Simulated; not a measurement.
# TiAu (Pmma): further runs on one cell

Aim: for TiAu (Pmma) in the cell below, make these runs: field gradients and densities at the nuclei; the cell as listed in the source, atoms relaxed.

Program: an electronic-structure code. Level of theory: DFT LDA, scalar-relativistic, plane waves, PAW. These are calculated values, not measurements.

4 further runs of the same task are left out: 2 that didn't finish, 2 set aside as unsound or not needed.

### 1 The structure to begin with

Symmetry: Pmma, No. 51, orthorhombic system. Conventional cell: a = 4.571 Å, b = 2.816 Å, c = 4.898 Å, α = 90.00°, β = 90.00°, γ = 90.00°. Around Ti (site symmetry mm2) lie 8 Au at 2.77 to 2.84 Å and 4 Ti at 2.82 to 2.91 Å. Au (site symmetry mm2) is surrounded by 8 Ti at 2.77 to 2.84 Å and 4 Au at 2.82 to 2.88 Å.

Structure file:

```cif
data_structure
_symmetry_space_group_name_H-M 'Pmma'
_symmetry_Int_Tables_number 51
_cell_length_a 4.5710
_cell_length_b 2.8157
_cell_length_c 4.8976
_cell_angle_alpha 90.000
_cell_angle_beta 90.000
_cell_angle_gamma 90.000
_cell_volume 63.04
loop_
_atom_site_label
_atom_site_type_symbol
_atom_site_symmetry_multiplicity
_atom_site_Wyckoff_symbol
_atom_site_fract_x
_atom_site_fract_y
_atom_site_fract_z
_atom_site_occupancy
Ti1 Ti 2 e 0.75000 0.00000 0.81685 1
Au1 Au 2 f 0.75000 0.50000 0.32162 1
```

This cell comes from an earlier session at LDA: 15.759 Å³/atom at -0.01 GPa, on a 10×8×8 mesh. 

### 2 Field gradients and densities at the nuclei

Input file input.yaml:

```yaml
crystal:
  lattice:
    - [-4.570988356, 0.0, 0.0]
    - [0.0, 0.0, -4.8976113902]
    - [0.0, -5.6314758747, 0.0]
  atoms:
    - { symbol: Ti, position: [-0.25, -0.816847941, 0.0], spin: 0.33 }
    - { symbol: Ti, position: [-0.75, -0.183152059, 0.0], spin: 0.33 }
    - { symbol: Au, position: [-0.25, -0.3216158519, -0.2499997966] }
    - { symbol: Au, position: [-0.75, -0.6783841481, -0.2499997966] }
    - { symbol: Ti, position: [-0.25, -0.8168472323, 0.5], spin: -0.33 }
    - { symbol: Ti, position: [-0.75, -0.1831527677, 0.5], spin: -0.33 }
    - { symbol: Au, position: [-0.25, -0.3216158519, 0.2499997966] }
    - { symbol: Au, position: [-0.75, -0.6783841481, 0.2499997966] }
basis:
  ecutwfc: 420
  ecutrho_ratio: 4
kpoints:
  mp_grid: { grid: [10, 8, 8] }
hamiltonian:
  xc: lda
scf:
  occupations: { method: gaussian, width: 0.05 }
  lower_state_search: "off"
output:
  forces: true
  stress: true
  eigenvalues: true
  populations: true
  efg:
    contact_densities: true
    quadrupole_moments_barn: { Au: 0.547, Ti: 0.247 }
magnetization:
  spin_polarized: true
checkpoint:
  read: start.run
  write: ck
  compress: false
  write_wavefunctions: false
  write_every: 100000
```

start.run is the folder with the converged state of an earlier run on this cell.

Run with:

```bash
$ dft run input.yaml --threads 2 --pin off --max-ram 5120MiB --backend cpu --events-out ev --progress --plain --runs-dir out
```

Standard output:

```text
Warning: RAYON_NUM_THREADS=2 ignored (pool sized by the plan → 2); use --threads N
Au: output.efg is read without spin–orbit coupling, which moves field gradients at and beside such atoms by some per cent and up to a factor of two; PAW files take it under magnetization.noncollinear and magnetization.spin_orbit
Engine: dft, aarch64-unknown-linux-gnu
Pseudopotentials: kind: paw
Pseudopotential: Ti, paw, valence charge 12, recommended cutoff 420 eV (normal), Ti.paw
Pseudopotential: Au, paw, valence charge 19, recommended cutoff 420 eV (normal), Au.paw
Functional definition: SPW92
  exchange = slater_x
  correlation = pw_c
Crystal: 8 atoms, lattice volume = 126.071 Å³
Basis set: ecut = 420 eV, 2477 PW (Γ)
Bands: 76, of which v1, the nominal top of the filled ones, is band 62 counted from 1 (61 counted from 0)
Symmetry: 8 space group operations
Space group: Pmma (ITA 51), of the structure as read, at distance tolerance 5.0e-5 Å
Magnetic group: BNS 51.299 (UNI 397), of the structure as read, at distance tolerance 5.0e-5 Å
k-points: 150 of 640
Non-local potential: Ti, projectors of the file, l = 0: 3, l = 1: 2, l = 2: 3, l = 3: 1
Non-local potential: Au, projectors of the file, l = 0: 3, l = 1: 2, l = 2: 2, l = 3: 1
PAW form: soft (Blöchl's): semilocal exchange-correlation on the pseudo side does not see the compensation charge
PAW frozen core: Ti, regenerated for the run's functional, and the local potential with it (the file was generated under x = pbe(κ = 0.804, μ = 0.2195149727645171), c = pbe(β = 0.06672455060314922))
PAW frozen core: Au, regenerated for the run's functional, and the local potential with it (the file was generated under x = pbe(κ = 0.804, μ = 0.2195149727645171), c = pbe(β = 0.06672455060314922))
PAW one-centre angular grid: Ti, 590 points (default); XC on 64 Gauss nodes
PAW one-centre angular grid: Au, 590 points (default); XC on 64 Gauss nodes
Initial density: read from a saved state, or passed on in memory by an earlier SCF of this step, an earlier step, the calling program or the single point that the run made first
Starting moments: Σ|m| = 1.32 μB on 4 of 8 sites; this step starts from the density that it was given
Initial wavefunctions: pseudopotential atomic-orbital guess
Functional: x = slater, c = lda
the translation (0, 0, 0.5) carries every atom to within crystal.symmetry.tolerance of an atom of its element with the starting moment reversed, but both spin channels are solved: the run starts from a saved state that isn't shown to keep it, or this solve from the single point that its walk made first
iter 1 solved again at ethr=1.73e-8 eV; its pass at ethr=3.10e-3 eV (dr2=2.14e-5 eV) is discarded
SCF iter   1: F=—  HF=-61264.721795 eV  |F-HF|=—  |Δ(HF+E_count)|=         —  Δρ=1.64e-7 (↑1.64e-7 ↓1.47e-7)  dr2=1.11e-10  dr2_m=3.12e-12  M=0.000 μB ∫|m|=1.520 μB  β_m=0.30  ethr=1.73e-8  ⟨swp⟩=4.0  Hψ=129411  notcnv=0
eigensolver tolerance schedule: the retry pair's looser diagonalisation over-reported the residual by 193328.10 of it (diagonalisation noise at an unbounded share of the residual, at the tolerance the schedule requests for it); recorded, not acted on — ethr = c·dr2/N_el stays at c = 1.0e-1
preconditioner: auto → Kerker (q_TF=auto, 2.721 Å⁻¹)  [metal: Δε(μ)=0.002 eV  Ē_g=5.990 eV  σ=0.050 eV  W_gap=0.02  n_scr=38 (ndim 8)  ℏωp=25.6 eV  f_vac=0.000  D(μ)=7.05/eV (n_scr^D=72)]
spin=Collinear: Kerker preconditioning applied to the charge; magnetization (m = ρ↑ − ρ↓) channel mixes plain (no charge-response kernel on spin).
SCF iter   2: F=-61264.721795 eV  HF=-61264.721795 eV  |F-HF|=2.18e-11  |Δ(HF+E_count)|=   3.23e-8  Δρ=9.62e-8 (↑9.11e-8 ↓9.62e-8)  dr2=4.52e-11  dr2_m=1.80e-12  M=0.000 μB ∫|m|=1.520 μB  ethr=1.00e-12  ⟨swp⟩=5.9  Hψ=74135  notcnv=0
SCF 1 converged in 2 iterations: F = -61264.721795 eV  dr2 = 4.52e-11
SCF converged after 2 iterations
Magnetization: 0.0000 μB (62.0000 up, 62.0000 down)
Absolute magnetization: 1.5232 μB (∫|ρ↑−ρ↓|, with the PAW one-centre terms)
Spin contamination: 0.4999 ħ² per cell (⟨S²⟩ above its minimum at these occupations)
Per-site moments (μB) at R_I (Å): [(0.30419899918867016, 1.1420702846431279), (0.3041989991886701, 1.1420702846431279), (6.500859870676451e-8, 1.1420702846431279), (6.500859901245414e-8, 1.1420702846431279), (-0.30419654177316946, 1.1420704144848046), (-0.3041965417731698, 1.1420704144848046), (6.500859869480934e-8, 1.1420702846431279), (6.500859898377004e-8, 1.1420702846431279)]
Free energy (F): -61264.721795 eV
Harris-Foulkes:  -61264.721795 eV  (|F-HF|=2.18e-11)
Internal energy: -61264.712985 eV  (E = F + TS)
E sigma→0 (E₀):  -61264.717390 eV
Entropy (-TS):   -0.008809 eV (-1.101 meV/atom)
Fermi energy:    18.883945 eV
--- Per-component energies (eV) ---
  E_band       = -1412.517243
  E_kinetic    = 3516.590287
  E_local      = -10106.369757  (includes V_loc(G=0)·N_el)
  E_nonlocal   = 358.797619
  E_hartree    = 4281.427617
  E_xc         = -1303.729562
  E_vxc        = -1600.034003  (∫ρ·V_xc dr)
  E_paw        = -41681.946420  (= ΣΔE_a)
  E_vpaw       = -2144.361735  (= ΣTr[D̂ρ^β])
  E_aug_tail   = 0.005572  (compensation charges beyond the density's cutoff)
  E_ewald      = -16332.883013
  E_core_change = 3.394672  (= ΣΔE_core)
  E_smearing   = -0.008809  (= −TS)
  E_closure    = 0.000000  (closes the sum)
  Σ components = -61264.721795   (vs F -61264.721795, Δ=0.00e0)
--- Forces (eV/Å), atoms counted from 1 ---
  atom   1  Ti     0.00000000     0.00000000    -0.00020117
  atom   2  Ti     0.00000000    -0.00000000     0.00020117
  atom   3  Au     0.00000000     0.00001632     0.00057776
  atom   4  Au     0.00000000     0.00001632    -0.00057776
  atom   5  Ti     0.00000000     0.00000000    -0.00017499
  atom   6  Ti     0.00000000    -0.00000000     0.00017499
  atom   7  Au     0.00000000    -0.00001632     0.00057776
  atom   8  Au     0.00000000    -0.00001632    -0.00057776
  max |Σ_I F_I| component: 8.33e-17 eV/Å
--- Stress (GPa, compression-positive) ---
       -0.003307       0.000000       0.000000
        0.000000      -0.006517       0.000000
        0.000000       0.000000      -0.019535
  P = ⅓ Tr σ = -0.0098 GPa (-0.098 kbar)
--- PAW observables at the nuclei: V_zz in 10²¹ V/m², potentials from the cell's mean, atoms counted from 1 ---
  atom   1  Ti V_zz =    -0.850140   η = 0.6943   by run symmetry: allowed   C_q = -5.0774 MHz
            electrostatic potential = -2538.791911 V   contact ρ = 56419.949100 e/Å³   contact ρ_s (e/Å³): all electrons -0.116727, valence +0.416524
  atom   2  Ti V_zz =    -0.850140   η = 0.6943   by run symmetry: allowed   C_q = -5.0774 MHz
            electrostatic potential = -2538.791911 V   contact ρ = 56419.949100 e/Å³   contact ρ_s (e/Å³): all electrons -0.116727, valence +0.416524
  atom   3  Au V_zz =    +6.657433   η = 0.1488   by run symmetry: allowed   C_q = +88.0539 MHz
            electrostatic potential = -16458.962294 V   contact ρ = 13029058.473670 e/Å³   contact ρ_s (e/Å³): all electrons -0.000013, valence -0.000004
  atom   4  Au V_zz =    +6.657433   η = 0.1488   by run symmetry: allowed   C_q = +88.0539 MHz
            electrostatic potential = -16458.962294 V   contact ρ = 13029058.473670 e/Å³   contact ρ_s (e/Å³): all electrons -0.000013, valence -0.000004
  atom   5  Ti V_zz =    -0.850129   η = 0.6943   by run symmetry: allowed   C_q = -5.0773 MHz
            electrostatic potential = -2538.791900 V   contact ρ = 56419.949082 e/Å³   contact ρ_s (e/Å³): all electrons +0.116728, valence -0.416519
  atom   6  Ti V_zz =    -0.850129   η = 0.6943   by run symmetry: allowed   C_q = -5.0773 MHz
            electrostatic potential = -2538.791900 V   contact ρ = 56419.949082 e/Å³   contact ρ_s (e/Å³): all electrons +0.116728, valence -0.416519
  atom   7  Au V_zz =    +6.657433   η = 0.1488   by run symmetry: allowed   C_q = +88.0539 MHz
            electrostatic potential = -16458.962294 V   contact ρ = 13029058.473670 e/Å³   contact ρ_s (e/Å³): all electrons -0.000013, valence -0.000004
  atom   8  Au V_zz =    +6.657433   η = 0.1488   by run symmetry: allowed   C_q = +88.0539 MHz
            electrostatic potential = -16458.962294 V   contact ρ = 13029058.473670 e/Å³   contact ρ_s (e/Å³): all electrons -0.000013, valence -0.000004
--- Band table (eV; the first three rows and the last of 300) ---
  k-point 0 ↑: bands = ["-87.8101", "-87.8060", "-87.8044", "-87.8003", "-39.1657", "-39.1506", "-39.1479", "-39.1358", "-39.1185", "-39.1039", "-39.0801", "-39.0780", "-39.0658", "-39.0648", "-39.0060", "-38.9965", "-37.6791", "-37.6366", "-37.3954", "-37.3550", "-14.3988", "-14.3848", "-14.3381", "-14.2821", "-14.2560", "-14.1773", "-14.0766", "-14.0708", "-13.9510", "-13.8530", "-13.7973", "-13.7640", "9.5729", "11.6295", "11.8695", "12.1957", "12.2264", "12.2662", "12.4027", "12.4276", "12.9072", "12.9585", "13.1184", "13.4904", "14.0419", "14.1948", "14.3251", "14.3786", "14.7489", "14.7789", "14.8127", "14.9738", "15.4303", "15.6460", "15.9181", "16.9615", "17.3772", "17.3902", "17.7358", "18.3289", "18.4460", "18.4666", "18.6730", "18.6881", "18.7855", "19.1110", "19.7334", "20.5633", "20.7722", "21.1345", "21.1800", "21.4469", "21.4626", "21.5901", "21.8507", "22.0249"]
  k-point 1 ↑: bands = ["-87.8099", "-87.8058", "-87.8046", "-87.8005", "-39.1597", "-39.1500", "-39.1422", "-39.1364", "-39.1180", "-39.1044", "-39.0796", "-39.0775", "-39.0664", "-39.0653", "-39.0122", "-39.0024", "-37.6784", "-37.6361", "-37.3960", "-37.3555", "-14.3984", "-14.3844", "-14.3208", "-14.2658", "-14.2556", "-14.1771", "-14.0770", "-14.0712", "-13.9513", "-13.8533", "-13.8158", "-13.7814", "9.6754", "11.7493", "11.9387", "12.2313", "12.2659", "12.2827", "12.3042", "12.4833", "12.9020", "12.9297", "13.1631", "13.5365", "14.0474", "14.1036", "14.2703", "14.3116", "14.7249", "14.7345", "14.7808", "14.9227", "15.0704", "15.7019", "15.7807", "16.9994", "17.3908", "17.3990", "17.4335", "18.2534", "18.5268", "18.6775", "18.7546", "18.7834", "18.9802", "19.1114", "19.7732", "20.5691", "20.7847", "21.1435", "21.2666", "21.3283", "21.4312", "21.5422", "21.8665", "21.9459"]
  k-point 2 ↑: bands = ["-87.8093", "-87.8052", "-87.8052", "-87.8011", "-39.1484", "-39.1426", "-39.1380", "-39.1259", "-39.1164", "-39.1060", "-39.0780", "-39.0761", "-39.0679", "-39.0667", "-39.0297", "-39.0189", "-37.6768", "-37.6350", "-37.3975", "-37.3567", "-14.3976", "-14.3836", "-14.2726", "-14.2551", "-14.2202", "-14.1765", "-14.0779", "-14.0720", "-13.9520", "-13.8667", "-13.8539", "-13.8293", "9.9728", "12.0158", "12.0857", "12.1438", "12.3255", "12.3463", "12.3673", "12.6427", "12.8485", "12.9058", "13.2867", "13.6706", "13.8614", "13.9543", "14.1104", "14.2168", "14.3885", "14.5094", "14.6390", "14.7859", "14.8376", "15.3126", "15.8389", "16.8706", "17.1116", "17.4314", "17.5167", "18.0572", "18.6900", "18.7176", "19.0643", "19.1153", "19.2453", "19.2899", "19.8892", "20.5620", "20.8169", "20.8720", "21.0778", "21.3074", "21.4273", "21.4810", "21.8553", "22.2019"]
  k-point 149 ↓: bands = ["-87.8052", "-87.8052", "-87.8052", "-87.8052", "-39.1373", "-39.1373", "-39.1365", "-39.1365", "-39.0780", "-39.0780", "-39.0779", "-39.0779", "-39.0668", "-39.0668", "-39.0667", "-39.0667", "-37.6507", "-37.6507", "-37.3762", "-37.3762", "-14.4127", "-14.4127", "-14.1968", "-14.1968", "-14.1420", "-14.1420", "-14.1015", "-14.1015", "-13.9490", "-13.9490", "-13.8836", "-13.8836", "12.2271", "12.2271", "12.2297", "12.2297", "12.6560", "12.6560", "12.6958", "12.6958", "13.4762", "13.4762", "13.4925", "13.4925", "13.5039", "13.5039", "13.5056", "13.5056", "13.9752", "13.9752", "13.9901", "13.9901", "15.4903", "15.4903", "15.4946", "15.4946", "17.0574", "17.0574", "17.1037", "17.1037", "19.1686", "19.1686", "19.4499", "19.4499", "20.1610", "20.1610", "20.2332", "20.2332", "20.4486", "20.4486", "20.4536", "20.4536", "20.9459", "20.9459", "21.0602", "21.0602"]
--- Löwdin populations: 8 sites ---
  site symbol       q [e]    m [muB]
     0     Ti     11.9473     0.3846
     1     Ti     11.9473     0.3846
     2     Au     18.6509     0.0000
     3     Au     18.6509     0.0000
     4     Ti     11.9473    -0.3846
     5     Ti     11.9473    -0.3846
     6     Au     18.6509     0.0000
     7     Au     18.6509     0.0000
  spilling = 0.012960 (of n_electrons = 124.000000)
```

It took 2.3 min on 2 threads of Arm Neoverse N1, shared host; peak memory 1.7 GiB.

In short: volume 15.759 Å³/atom, pressure -0.01 GPa, no gap, moments in the atoms' spheres Ti 0.30, -0.30 μB.

```
site  Vzz (10²¹ V/m²)     η  isotope  CQ (MHz)
 Ti1           -0.850  0.69     49Ti     -5.08
 Ti2           -0.850  0.69     49Ti     -5.08
 Au3            6.657  0.15    197Au     88.05
 Au4            6.657  0.15    197Au     88.05
 Ti5           -0.850  0.69     49Ti     -5.08
 Ti6           -0.850  0.69     49Ti     -5.08
 Au7            6.657  0.15    197Au     88.05
 Au8            6.657  0.15    197Au     88.05
```

(Continued in part 2 of 2.)
